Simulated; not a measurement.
# YSi2: single points about a listed cell

A set of self-consistent runs on YSi2 under further strains and shifts, swapped elements, to map its energy surface near the listed cell.

Computed with an electronic-structure code (DFT PBE, scalar-relativistic, plane waves, PAW, unless a step's input says otherwise).

1 further run of the same task is left out (set aside as unsound or not needed).

### Step 1. Starting point

Symmetry: P6/mmm, No. 191, hexagonal system. The conventional cell has a = 3.830 Å, b = 3.830 Å, c = 4.140 Å, α = 90.00°, β = 90.00°, γ = 120.00°. Y (site symmetry 6/mmm) is surrounded by 12 Si at 3.03 Å. Around Si (site symmetry -6m2) lie 3 Si at 2.21 Å and 6 Y at 3.03 Å.

Structure file:

```
Y Si
1.0
     3.83000    0.00000    0.00000
    -1.91500    3.31688    0.00000
     0.00000    0.00000    4.14000
Y Si
1 2
Direct
  0.00000 0.00000 0.00000
  0.33333 0.66667 0.50000
  0.66667 0.33333 0.50000
```

The structure comes from the Crystallography Open Database.

### Step 2. One element swapped, cell strained: Y → Sc, first probe

The change: Sc takes all sites of Y, and lengths are scaled by 0.971 as a first guess of the size; strain xx, yy, zz, yz, xz, xy = +7.0, +7.0, -2.0, +0.0, +0.0, +0.0 %.

The input, input.yaml:

```yaml
crystal:
  lattice:
    - [3.9801520904, 0.0, 0.0]
    - [-1.9900760451, 3.4469128211, 0.0]
    - [0.0, 0.0, 3.9405565049]
  atoms:
    - { symbol: Sc, position: [0.0, 0.0, 0.0] }
    - { symbol: Si, position: [0.3333333333, 0.6666666667, 0.5] }
    - { symbol: Si, position: [0.6666666667, 0.3333333333, 0.5] }
basis:
  ecutwfc: 420
kpoints:
  mp_grid: { grid: [6, 6, 4] }
hamiltonian:
  xc: pbe
scf:
  occupations: { method: gaussian, width: 0.1 }
output:
  forces: true
  stress: true
  eigenvalues: true
```

The run is started by

```bash
$ dft run input.yaml --threads 1 --pin off --max-ram 1331MiB --backend cpu --events-out ev --progress --plain --runs-dir out
```

Log, shortened:

```text
[...]
SCF converged after 6 iterations
Free energy (F): -3408.466313 eV
[...]
E sigma→0 (E₀):  -3408.461738 eV
Entropy (-TS):   -0.009150 eV (-3.050 meV/atom)
Fermi energy:    10.245275 eV
[...]
--- Forces (eV/Å), atoms counted from 1 ---
  atom   1  Sc    -0.00000000    -0.00000000     0.00000000
  atom   2  Si    -0.00000000     0.00000000     0.00000000
  atom   3  Si     0.00000000    -0.00000000     0.00000000
[...]
--- Stress (GPa, compression-positive) ---
       -1.069083      -0.000000      -0.000000
       -0.000000      -1.069083      -0.000000
       -0.000000      -0.000000      -7.538307
  P = ⅓ Tr σ = -3.2255 GPa (-32.255 kbar)
--- Band table (eV; the first three rows and the last of 21) ---
  k-point 0: bands = ["-39.8655", "-18.4866", "-18.4866", "-18.4835", "-2.3386", "6.8754", "6.8754", "7.5134", "8.8724", "9.5575", "11.0275", "11.0275", "11.6030", "11.6030"]
[...]
```

Run time: 2.6 s. Hardware: 1 thread of an x86-64 CPU, shared host; peak memory 0.33 GiB.

### Step 3. Substitution of an element, cell strained: Y → Sc

input.yaml: that of step 2 with these lines changed.

```diff
@@ -12,3 +12,3 @@
 kpoints:
-  mp_grid: { grid: [6, 6, 4] }
+  mp_grid: { grid: [12, 12, 10] }
 hamiltonian:
```

The run is started by

```bash
$ dft run input.yaml --threads 1 --pin off --max-ram 1331MiB --backend cpu --events-out ev --progress --plain --runs-dir out
```

Log, shortened:

```text
Warning: RAYON_NUM_THREADS=1 ignored (pool sized by the plan → 1); use --threads N
[...]
Pseudopotentials: kind: paw
Pseudopotential: Sc, paw, valence charge 11, recommended cutoff 420 eV (normal), Sc.paw
Pseudopotential: Si, paw, valence charge 4, recommended cutoff 420 eV (normal), Si.paw
Functional definition: PBE
[...]
Crystal: 3 atoms, lattice volume = 54.061 Å³
Basis set: ecut = 420 eV, 1057 PW (Γ), exchange–correlation on 54×54×54 points (8 copies of the dense FFT grid, shifted against one another)
Bands: 14, of which v1, the nominal top of the filled ones, is band 10 counted from 1 (9 counted from 0)
Symmetry: 24 space group operations
Space group: P6/mmm (ITA 191), of the structure as read, at distance tolerance 3.8e-5 Å
k-points: 114 of 1440
[...]
SCF iter   1: F=—  HF=-3408.444338 eV  |F-HF|=—  |Δ(HF+E_count)|=         —  Δρ=2.58e-3  dr2=5.50e-3  ethr=1.77e-3  ⟨swp⟩=5.0  Hψ=8881  notcnv=0
[...]
SCF iter   6: F=-3408.443018 eV  HF=-3408.443018 eV  |F-HF|=1.00e-8  |Δ(HF+E_count)|=   6.71e-8  Δρ=3.53e-6  dr2=1.29e-8  ethr=5.26e-10  ⟨swp⟩=3.8  Hψ=5863  notcnv=0
[...]
SCF converged after 6 iterations
Free energy (F): -3408.443018 eV
[...]
E sigma→0 (E₀):  -3408.438704 eV
Entropy (-TS):   -0.008629 eV (-2.876 meV/atom)
Fermi energy:    10.149726 eV
[...]
--- Forces (eV/Å), atoms counted from 1 ---
  atom   1  Sc    -0.00000000     0.00000000     0.00000000
  atom   2  Si    -0.00000000    -0.00000000     0.00000000
  atom   3  Si     0.00000000     0.00000000     0.00000000
[...]
--- Stress (GPa, compression-positive) ---
       -0.320487       0.000000      -0.000000
       -0.000000      -0.320487      -0.000000
       -0.000000      -0.000000      -8.386738
  P = ⅓ Tr σ = -3.0092 GPa (-30.092 kbar)
--- Band table (eV; the first three rows and the last of 114) ---
  k-point 0: bands = ["-39.9071", "-18.5325", "-18.5325", "-18.5101", "-2.3160", "6.8927", "6.8927", "7.5131", "8.8555", "9.5605", "11.0635", "11.0635", "11.5809", "11.5809"]
[...]
```

Wall time 8.8 s (1 thread of an x86-64 CPU, shared host); peak memory 0.39 GiB.

### Step 4. A distortion of lower symmetry

Against the listed cell: strain xx, yy, zz, yz, xz, xy = -2.3, -2.3, -0.8, +0.0, +0.0, +0.0 %; atoms moved by 0.25 Å root mean square, at most 0.35 Å.

The input, input.yaml:

```yaml
crystal:
  lattice:
    - [3.742792044, 0.0, 0.0]
    - [-1.871396022, 3.2413529912, 0.0]
    - [0.0, 0.0, 4.1078322]
  atoms:
    - { symbol: "Y", position: [0.0, 0.0, 0.0853993697] }
    - { symbol: Si, position: [0.3333333333, 0.6666666667, 0.4573003151] }
    - { symbol: Si, position: [0.6666666667, 0.3333333333, 0.4573003151] }
basis:
  ecutwfc: 420
kpoints:
  mp_grid: { grid: [12, 12, 10] }
hamiltonian:
  xc: pbe
scf:
  occupations: { method: gaussian, width: 0.1 }
output:
  forces: true
  stress: true
  eigenvalues: true
```

The run is started by

```bash
$ dft run input.yaml --threads 1 --pin off --max-ram 1331MiB --backend cpu --events-out ev --progress --plain --runs-dir out
```

Log, shortened:

```text
Warning: RAYON_NUM_THREADS=1 ignored (pool sized by the plan → 1); use --threads N
[...]
[... 1 set-up line as earlier in the session ...]
Pseudopotential: Y, paw, valence charge 11, recommended cutoff 420 eV (normal), Y.paw
[... 2 set-up lines as earlier in the session ...]
[...]
Crystal: 3 atoms, lattice volume = 49.835 Å³
Basis set: ecut = 420 eV, 973 PW (Γ), exchange–correlation on 54×54×60 points (8 copies of the dense FFT grid, shifted against one another)
Bands: 14, of which v1, the nominal top of the filled ones, is band 10 counted from 1 (9 counted from 0)
Symmetry: 12 space group operations
Space group: P6mm (ITA 183), of the structure as read, at distance tolerance 3.7e-5 Å
k-points: 114 of 1440 (time reversal used)
[...]
SCF iter   1: F=—  HF=-5119.592868 eV  |F-HF|=—  |Δ(HF+E_count)|=         —  Δρ=4.40e-3  dr2=2.50e-2  ethr=1.77e-3  ⟨swp⟩=5.1  Hψ=9629  notcnv=0
[...]
SCF iter   6: F=-5119.586496 eV  HF=-5119.586496 eV  |F-HF|=1.51e-8  |Δ(HF+E_count)|=   2.75e-7  Δρ=6.19e-6  dr2=2.57e-8  ethr=5.26e-10  ⟨swp⟩=6.7  Hψ=7883  notcnv=0
[...]
SCF converged after 6 iterations
Free energy (F): -5119.586496 eV
[...]
E sigma→0 (E₀):  -5119.580595 eV
Entropy (-TS):   -0.011801 eV (-3.934 meV/atom)
Fermi energy:    12.862294 eV
[...]
--- Forces (eV/Å), atoms counted from 1 ---
  atom   1  Y      0.00000000    -0.00000000    -5.73015402
  atom   2  Si    -0.00000000    -0.00000000     2.86516856
  atom   3  Si    -0.00000000     0.00000000     2.86516856
[...]
--- Stress (GPa, compression-positive) ---
       43.023174       0.000000      -0.000000
        0.000000      43.023174      -0.000000
       -0.000000      -0.000000      14.063865
  P = ⅓ Tr σ = 33.3701 GPa (333.701 kbar)
--- Band table (eV; the first three rows and the last of 114) ---
  k-point 0: bands = ["-29.2612", "-9.5770", "-9.3148", "-9.3148", "-0.3407", "8.4603", "8.8307", "8.8307", "12.0316", "12.9741", "12.9741", "13.1920", "16.3916", "16.3916"]
[...]
```

Run time: 14 s. Hardware: 1 thread of an x86-64 CPU, shared host; peak memory 0.41 GiB.

### Step 5. A change within a subgroup

Against the listed cell: strain xx, yy, zz, yz, xz, xy = -0.4, -1.6, -0.3, +0.1, +0.2, +1.0 %; atoms moved by 0.25 Å root mean square, at most 0.31 Å.

The input, input.yaml:

```yaml
crystal:
  lattice:
    - [3.8133789656, 0.0383000117, 0.0060514018]
    - [-1.8735206997, 3.2450231081, -7.3417e-06]
    - [0.0065412, 0.0037674, 4.127166]
  atoms:
    - { symbol: "Y", position: [0.0, -0.0069790336, 0.0] }
    - { symbol: Si, position: [0.4225548482, 0.714766941, 0.4818671757] }
    - { symbol: Si, position: [0.5774451518, 0.2922120927, 0.5181328243] }
basis:
  ecutwfc: 420
kpoints:
  mp_grid: { grid: [12, 12, 10] }
hamiltonian:
  xc: pbe
scf:
  occupations: { method: gaussian, width: 0.1 }
output:
  forces: true
  stress: true
  eigenvalues: true
```

The run is started by

```bash
$ dft run input.yaml --threads 1 --pin off --max-ram 1331MiB --backend cpu --events-out ev --progress --plain --runs-dir out
```

Log, shortened:

```text
Warning: the atoms were moved onto the symmetric positions of the space group found under crystal.symmetry.tolerance 1.0e-5 (fractional; no operation is sought that the atoms, as they stand in a round, miss by more than twice it, and no atom is moved by as much as it), and the run uses [...]
Warning: RAYON_NUM_THREADS=1 ignored (pool sized by the plan → 1); use --threads N
[...]
[... 4 set-up lines as earlier in the session ...]
[...]
Crystal: 3 atoms, lattice volume = 51.368 Å³
Basis set: ecut = 420 eV, 1015 PW (Γ), exchange–correlation on 54×54×60 points (8 copies of the dense FFT grid, shifted against one another)
Bands: 14, of which v1, the nominal top of the filled ones, is band 10 counted from 1 (9 counted from 0)
Symmetry: 2 space group operations
Space group: C2 (ITA 5), of the structure as read, at distance tolerance 3.7e-5 Å
k-points: 398 of 1440 (time reversal used)
[...]
SCF iter   1: F=—  HF=-5119.222312 eV  |F-HF|=—  |Δ(HF+E_count)|=         —  Δρ=3.07e-3  dr2=9.96e-3  ethr=1.77e-3  ⟨swp⟩=5.3  Hψ=33253  notcnv=0
[...]
SCF iter   7: F=-5119.219144 eV  HF=-5119.219144 eV  |F-HF|=3.16e-8  |Δ(HF+E_count)|=   2.16e-7  Δρ=5.43e-6  dr2=4.01e-8  ethr=5.26e-10  ⟨swp⟩=3.8  Hψ=21616  notcnv=0
[...]
SCF converged after 7 iterations
Free energy (F): -5119.219144 eV
[...]
E sigma→0 (E₀):  -5119.216075 eV
Entropy (-TS):   -0.006138 eV (-2.046 meV/atom)
Fermi energy:    12.375376 eV
[...]
--- Forces (eV/Å), atoms counted from 1 ---
  atom   1  Y     -0.05879026     0.10182771    -0.00000000
  atom   2  Si    -4.67940119    -2.76953638    -0.64452258
  atom   3  Si     4.73818935     2.66771230     0.64452258
[...]
--- Stress (GPa, compression-positive) ---
       31.538807     -25.990237      -0.998667
      -25.990237      61.549746      -0.576583
       -0.998667      -0.576583       5.085573
  P = ⅓ Tr σ = 32.7247 GPa (327.247 kbar)
--- Band table (eV; the first three rows and the last of 398) ---
  k-point 0: bands = ["-30.1016", "-10.2598", "-10.1147", "-9.9873", "-0.8037", "7.7133", "9.0251", "10.1626", "11.1175", "11.8232", "12.9729", "14.1315", "15.3552", "15.4859"]
[...]
```

Wall time 52 s (1 thread, shared host); peak memory 0.61 GiB.

Sizes of the forces (eV/Å): Y1 0.12, Si2 5.48, Si3 5.48.

### Step 6. Results

```
step                                               case  energy (meV/atom)  pressure (GPa)  largest force (eV/Å)  gap on the mesh (eV)
   3  substitution of an element, cell strained: Y → Sc                n/a            -3.0                  0.00                  0.00
   4                     a distortion of lower symmetry               +0.0            33.4                  5.73                  0.00
   5                         a change within a subgroup             +121.5            32.7                  5.48                  0.00
```

Energies are counted from step 4, with the smearing taken to zero. Other atoms or functionals have another zero of energy (n/a). A gap of 0.00 means none on the mesh at this level.

Among the distorted cells of the listed formula and level the largest force, 5.73 eV/Å, acts on Y1 in step 4. The distorted cells of the listed formula and level show no gap on the mesh.
